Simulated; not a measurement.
# AlCu: a relaxation

Aim: relax the cell and atoms of AlCu.

Computed with an electronic-structure code (DFT PBEsol, scalar-relativistic, plane waves, PAW, unless a step's input says otherwise).

### 1 The starting structure

Symmetry: C2/m, No. 12, monoclinic system. Conventional cell: a = 12.065 Å, b = 4.105 Å, c = 6.913 Å, α = 90.00°, β = 124.95°, γ = 90.00°. Al (site symmetry 2/m) is surrounded by 6 Cu at 2.42 to 2.58 Å. Around Al (site symmetry m) lie 6 Cu at 2.41 to 2.68 Å. Around Al (site symmetry m) lie 7 Cu at 2.47 to 2.73 Å and 1 Al at 2.75 Å. Cu (site symmetry 2/m) is surrounded by 6 Al at 2.47 to 2.59 Å and 4 Cu at 2.53 to 2.57 Å. Cu (site symmetry m) has 6 Al at 2.41 to 2.68 Å and 4 Cu at 2.53 to 2.65 Å in its first shell of neighbours. Cu (site symmetry m) has 7 Al at 2.54 to 2.73 Å and 4 Cu at 2.57 to 2.65 Å in its first shell of neighbours.

As a file:

```
Al Cu
1.0
     6.03267   -2.05250    0.00000
     6.03267    2.05250    0.00000
    -3.96050    0.00000    5.66604
Al Cu
5 5
Direct
  0.50000 0.50000 0.50000
  0.15500 0.15500 0.85300
  0.84500 0.84500 0.14700
  0.38200 0.38200 0.77700
  0.61800 0.61800 0.22300
  0.00000 0.00000 0.00000
  0.25600 0.25600 0.27200
  0.74400 0.74400 0.72800
  0.10900 0.10900 0.44600
  0.89100 0.89100 0.55400
```

The structure comes from the Crystallography Open Database.

### 2 Quick check of gap, pressure and forces

Input file input.yaml:

```yaml
crystal:
  lattice:
    - [6.0326693261, -2.0525, 0.0]
    - [6.0326693261, 2.0525, 0.0]
    - [-3.9605040429, 0.0, 5.6660371475]
  atoms:
    - { symbol: Al, position: [0.5, 0.5, 0.5] }
    - { symbol: Al, position: [0.155, 0.155, 0.853] }
    - { symbol: Al, position: [0.845, 0.845, 0.147] }
    - { symbol: Al, position: [0.382, 0.382, 0.777] }
    - { symbol: Al, position: [0.618, 0.618, 0.223] }
    - { symbol: Cu, position: [0.0, 0.0, 0.0] }
    - { symbol: Cu, position: [0.256, 0.256, 0.272] }
    - { symbol: Cu, position: [0.744, 0.744, 0.728] }
    - { symbol: Cu, position: [0.109, 0.109, 0.446] }
    - { symbol: Cu, position: [0.891, 0.891, 0.554] }
basis:
  ecutwfc: 420
kpoints:
  mp_grid: { grid: [6, 6, 6] }
hamiltonian:
  xc: pbesol
scf:
  occupations: { method: gaussian, width: 0.1 }
output:
  forces: true
  stress: true
  eigenvalues: true
```

Run with:

```console
$ dft run input.yaml --threads 2 --pin off --max-ram 5120MiB --backend cpu --events-out ev --progress --plain --runs-dir out
```

The log of the run (excerpt; [...] marks lines left out):

```text
Warning: RAYON_NUM_THREADS=2 ignored (pool sized by the plan → 2); use --threads N
[...]
Pseudopotentials: kind: paw
Pseudopotential: Al, paw, valence charge 3, recommended cutoff 420 eV (normal), Al.paw
Pseudopotential: Cu, paw, valence charge 19, recommended cutoff 420 eV (normal), Cu.paw
Functional definition: PBEsol
[...]
Crystal: 10 atoms, lattice volume = 140.314 Å³
Basis set: ecut = 420 eV, 2765 PW (Γ), exchange–correlation on 90×90×96 points (8 copies of the dense FFT grid, shifted against one another)
Bands: 66, of which v1, the nominal top of the filled ones, is band 55 counted from 1 (54 counted from 0)
Symmetry: 4 space group operations
Space group: C2/m (ITA 12), of the structure as read, at distance tolerance 5.2e-5 Å
[...]
Entropy (-TS):   -0.012275 eV (-1.227 meV/atom)
Fermi energy:    11.880382 eV
[...]
--- Forces (eV/Å), atoms counted from 1 ---
  atom   1  Al     0.00000000     0.00000000     0.00000000
  atom   2  Al     0.10529559     0.00000000    -0.26162292
  atom   3  Al    -0.10529559    -0.00000000     0.26162292
  atom   4  Al    -0.08701105     0.00000000    -0.62839629
  atom   5  Al     0.08701105    -0.00000000     0.62839629
  atom   6  Cu     0.00000000     0.00000000     0.00000000
  atom   7  Cu     0.06380769    -0.00000000     0.30187773
  atom   8  Cu    -0.06380769     0.00000000    -0.30187773
[...]
--- Stress (GPa, compression-positive) ---
       -3.782297       0.000000       1.205435
        0.000000      -4.018340       0.000000
        1.205435       0.000000      -2.735867
  P = ⅓ Tr σ = -3.5122 GPa (-35.122 kbar)
--- Band table (eV; the first three rows and the last of 68) ---
[...]
```

Wall time 14 s (2 threads of Oxide Virtual Turin-like (Zen 5), shared host); peak memory 0.8 GiB.

From the probe: pressure -3.5 GPa, largest force 0.63 eV/Å, gap on this mesh none (metal). With stress or forces this large, a rough relaxation on a coarse mesh goes ahead of the careful one.

(Part 1 of 3 ends here.)
